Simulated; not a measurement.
# GeN2H (quartet): correlated methods under varied settings

Aim: run GeN2H (quartet) at one geometry under a spread of methods and options, and see what each costs and gives.

Method: the settings change from run to run; program: unnamed code, Gaussian basis.

17 further runs of the same task are left out: 9 that didn't finish, 8 set aside as unsound or not needed.

## Step 1: The geometry

The geometry is a PBE0/def2-TZVP stationary point (not a proven minimum) of the parent state, kept for this charge and spin. No spin-orbit coupling is included. The filled d shell of Ge may be among the frozen orbitals whatever the setting's name suggests; the logs give the count.

4 atoms, charge 0, spin multiplicity 4.

Atoms are counted from 1 here; the program's logs count them from 0.

Bond lengths: Ge1–N2 2.064 Å, Ge1–H4 1.592 Å, N2–N3 1.103 Å. Angles: N2–Ge1–H4 83.3°, Ge1–N2–N3 171.9°.

## Step 2: CCSD on UHF/STO-3G

File in.yaml:

```yaml
crystal:
  periodic: [false, false, false]
  atoms:
    - {symbol: Ge, position_ang: [0.000000, -0.031412, 0.720207]}
    - {symbol: N, position_ang: [0.000000, 0.075260, -1.340574]}
    - {symbol: N, position_ang: [0.000000, -0.024411, -2.438823]}
    - {symbol: H, position_ang: [0.000000, 1.557202, 0.616174]}
basis:
  gaussian: {orbitals: STO-3G}
magnetization: {spin_polarized: true, initial_magnetization: 3}
correlation: {method: ccsd, electrons: all, diis_vectors: 4}
```

On the command line:

```sh
$ dft run in.yaml --threads 1 --pin off --events-out ev --progress --plain --max-ram 2393MiB
```

Output, cut to the lines that bear on the results:

```text
Functional definition: HF
  name "HF"
  cite "Fock, Z. Phys. 61, 126 (1930) doi:10.1007/BF01340294"
  parent pbe
[...]
326 factors; integrals over basis functions are off by at most 3.1e-5 eV
[...]
mean field -58765.64705513 eV, -2159.5976964897 hartree, gradient 5.0e-6 eV, S^2 3.816992; 11 other end points of the search recorded, 0 dependent functions left out
determinant -58765.64705513 eV, -2159.5976964897 hartree, with singles and doubles -58770.18936132 eV, -2159.7646231634 hartree
determinant -58765.14625141 eV, -2159.5792922924 hartree, with singles and doubles -58769.05909030 eV, -2159.7230864696 hartree
determinant -58764.00675857 eV, -2159.5374167030 hartree, with singles and doubles -58768.63472623 eV, -2159.7074913777 hartree
reference -58765.64705513 eV, -2159.5976964897 hartree; 25, 22 occupied and 4, 7 virtual orbitals, 326 factors
second order -3.62880363 eV of doubles, -0.00000000 eV of singles
cycle   1  -4.54089220 eV  change    1.4e-3 eV  update   1.4e-2
[...]
cycle  15  -4.58221241 eV  change   -1.3e-5 eV  update   3.8e-6
Total energy: -58770.22926754 eV, -2159.7660896899 hartree
```

Wall time 3.8 s (1 thread of Arm Neoverse V1, shared host).

From the report: ⟨S²⟩ of the determinant 3.817 (pure quartet: 3.75); correlation -4.5822 eV; T1 0.051; largest double amplitude 0.13.

## Step 3: CCSD(T) on ROHF/6-31G*

in.yaml: that of step 2 with these lines changed.

```diff
@@ -8,4 +8,7 @@
 basis:
-  gaussian: {orbitals: STO-3G}
-magnetization: {spin_polarized: true, initial_magnetization: 3}
-correlation: {method: ccsd, electrons: all, diis_vectors: 4}
+  gaussian: {orbitals: "6-31G*"}
+magnetization: {spin_polarized: false, initial_magnetization: 3}
+correlation: {method: ccsd_t, electrons: outside_noble_gas}
+accuracy: high
+scf: {lower_state_search: off}
+output: {forces: true}
```

Launched as before.

Output, cut to the lines that bear on the results:

```text
Functional definition: HF
  name "HF"
  cite "Fock, Z. Phys. 61, 126 (1930) doi:10.1007/BF01340294"
  parent pbe
[...]
1231 factors; integrals over basis functions are off by at most 4.8e-9 eV
[...]
mean field -59440.73534877 eV, -2184.4067336900 hartree, gradient 5.0e-8 eV, S^2 3.750000; 0 other end points of the search recorded, 0 dependent functions left out
16 core orbitals not correlated: weight in the atoms' cores, before any rotation towards them, 0.998 or more for the frozen orbitals, at most 0.001 for the correlated occupied ones
reference -59440.73534877 eV, -2184.4067336900 hartree; 9, 6 occupied and 42, 45 virtual orbitals, 1231 factors
second order -9.98625841 eV of doubles, -0.03797710 eV of singles
cycle   1  -9.84645475 eV  change    1.8e-1 eV  update   1.0e-1
[...]
cycle  28  -10.44640958 eV  change   1.1e-10 eV  update   1.4e-9
perturbative correction -0.42517704 eV, -0.0156249680 hartree
[...]
Total energy: -59451.60693539 eV, -2184.8062571292 hartree
Atom 0 at     0.000000    -0.031412     0.720207 Å, force     0.000000    -0.675516     3.710567 eV/Å
Atom 1 at     0.000000     0.075260    -1.340574 Å, force    -0.000000     1.952758     0.639594 eV/Å
Atom 2 at     0.000000    -0.024411    -2.438823 Å, force     0.000000    -1.283639    -4.345364 eV/Å
Atom 3 at     0.000000     1.557202     0.616174 Å, force    -0.000000     0.006398    -0.004797 eV/Å
Dipole moment:    -0.000000     0.017441    -0.292337 e Å
Checks for a lower state left out: starts, cluster_reference, orbital_swaps, neighbouring_geometries, increment
```

It took 36 s on 1 thread of Arm Neoverse V1, shared host; peak memory 0.43 GiB.

From the report: correlation -10.8716 eV; T1 0.034; largest double amplitude 0.08.

## Step 4: CCSD on UHF/cc-pVDZ

File in.yaml:

```yaml
crystal:
  periodic: [false, false, false]
  atoms:
    - {symbol: Ge, position_ang: [0.000000, -0.031412, 0.720207]}
    - {symbol: N, position_ang: [0.000000, 0.075260, -1.340574]}
    - {symbol: N, position_ang: [0.000000, -0.024411, -2.438823]}
    - {symbol: H, position_ang: [0.000000, 1.557202, 0.616174]}
basis:
  gaussian: {orbitals: cc-pVDZ}
magnetization: {spin_polarized: true, initial_magnetization: 3}
correlation: {method: ccsd, electrons: valence}
output: {forces: true}
```

The command is unchanged.

Output, cut to the lines that bear on the results:

```text
Functional definition: HF
  name "HF"
  cite "Fock, Z. Phys. 61, 126 (1930) doi:10.1007/BF01340294"
  parent pbe
[...]
646 factors; integrals over basis functions are off by at most 1.1e-3 eV
[...]
mean field -59448.18879778 eV, -2184.6806428888 hartree, gradient 5.3e-6 eV, S^2 3.818661; 9 other end points of the search recorded, 0 dependent functions left out
determinant -59448.18879778 eV, -2184.6806428888 hartree, with singles and doubles -59459.08499474 eV, -2185.0810707412 hartree
determinant -59447.17152457 eV, -2184.6432587879 hartree, with singles and doubles -59457.60135192 eV, -2185.0265478734 hartree
determinant -59444.87182613 eV, -2184.5587464291 hartree, with singles and doubles -59454.61185283 eV, -2184.9166858083 hartree
11 core orbitals not correlated: weight in the atoms' cores, before any rotation towards them, 1.000 or more for the frozen orbitals, at most 0.000 for the correlated occupied ones
reference -59448.18879778 eV, -2184.6806428888 hartree; 14, 11 occupied and 35, 38 virtual orbitals, 646 factors
second order -10.29632783 eV of doubles, -0.00000000 eV of singles
cycle   1  -10.89516125 eV  change    1.0e-3 eV  update   1.9e-3
[...]
cycle  13  -10.89573089 eV  change   -5.0e-7 eV  update   6.9e-7
[...]
Total energy: -59459.08452867 eV, -2185.0810536135 hartree
Atom 0 at     0.000000    -0.031412     0.720207 Å, force    -0.000000    -0.339011     3.685755 eV/Å
Atom 1 at     0.000000     0.075260    -1.340574 Å, force    -0.000000     1.782985    -0.437354 eV/Å
Atom 2 at     0.000000    -0.024411    -2.438823 Å, force     0.000000    -1.137489    -3.261234 eV/Å
Atom 3 at     0.000000     1.557202     0.616174 Å, force    -0.000000    -0.306485     0.012834 eV/Å
Dipole moment:     0.000000    -0.007563    -0.281640 e Å
```

Wall time 35 s (1 thread of Arm Neoverse V1, shared host); peak memory 0.26 GiB.

From the report: ⟨S²⟩ of the determinant 3.819 (pure quartet: 3.75); correlation -10.8957 eV; T1 0.022; largest double amplitude 0.09.

## Step 5: CISD/6-31G

in.yaml: that of step 4 with these lines changed.

```diff
@@ -8,5 +8,4 @@
 basis:
-  gaussian: {orbitals: cc-pVDZ}
-magnetization: {spin_polarized: true, initial_magnetization: 3}
-correlation: {method: ccsd, electrons: valence}
-output: {forces: true}
+  gaussian: {orbitals: 6-31G}
+magnetization: {spin_polarized: false, initial_magnetization: 3}
+correlation: {active_space: {ras: {orbitals: [11, 3, 24], electrons: 25, max_holes: 2, max_particles: 2}, fixed_orbitals: true}}
```

The command is unchanged.

Output:

```text
Functional definition: HF
  name "HF"
  cite "Fock, Z. Phys. 61, 126 (1930) doi:10.1007/BF01340294"
  parent pbe
  exchange = exact_x
  correlation = 0
550 factors; integrals over basis functions are off by at most 5.2e-4 eV
mean field evaluation 1: about -59433.6974 eV, gradient 2.2e1 eV
mean field evaluation 2: about -59433.8381 eV, gradient 2.2e1 eV
mean field evaluation 4: about -59436.9802 eV, gradient 7.3e0 eV
mean field evaluation 8: about -59437.4928 eV, gradient 1.3e0 eV
mean field evaluation 16: about -59437.5679 eV, gradient 1.9e-6 eV
mean field evaluation 32: about -59437.0365 eV, gradient 3.2e0 eV
mean field evaluation 64: about -59435.1075 eV, gradient 1.9e1 eV
mean field evaluation 96: about -59434.8506 eV, gradient 4.6e0 eV
mean field -59437.56791276 eV, -2184.2903325634 hartree, gradient 1.4e-6 eV, S^2 3.750000; 6 other end points of the search recorded, 0 dependent functions left out
reference -59437.56791276 eV, -2184.2903325634 hartree; 25, 22 occupied and 24, 27 virtual orbitals, 550 factors
state -59447.64930057 eV, -2184.6608167321 hartree
Total energy: -59447.64930057 eV, -2184.6608167321 hartree
```

Run time: 94 s. Hardware: 1 thread of Arm Neoverse V1, shared host.

From the report: 457,437 determinants.

## Step 6: All runs side by side

```csv
level,correlated,functions,energy (eV),time
CCSD on UHF/STO-3G,all,29,-58770.2293,3.8 s
CCSD(T) on ROHF/6-31G*,outside noble gas,67,-59451.6069,36 s
CCSD on UHF/cc-pVDZ,valence,60,-59459.0845,35 s
CISD/6-31G,valence,49,-59447.6493,94 s
```

## Step 7: What came out

| quantity | value |
| --- | --- |
| runs | 4 |
| quickest | CCSD on UHF/STO-3G, 3.8 s |
| slowest | CISD/6-31G, 94 s |

In words: Total energies in different bases, with other cores or another treatment of relativity can't be set against each other. CISD/6-31G took 24 times as long as CCSD on UHF/STO-3G; the jobs differ in more than the method.
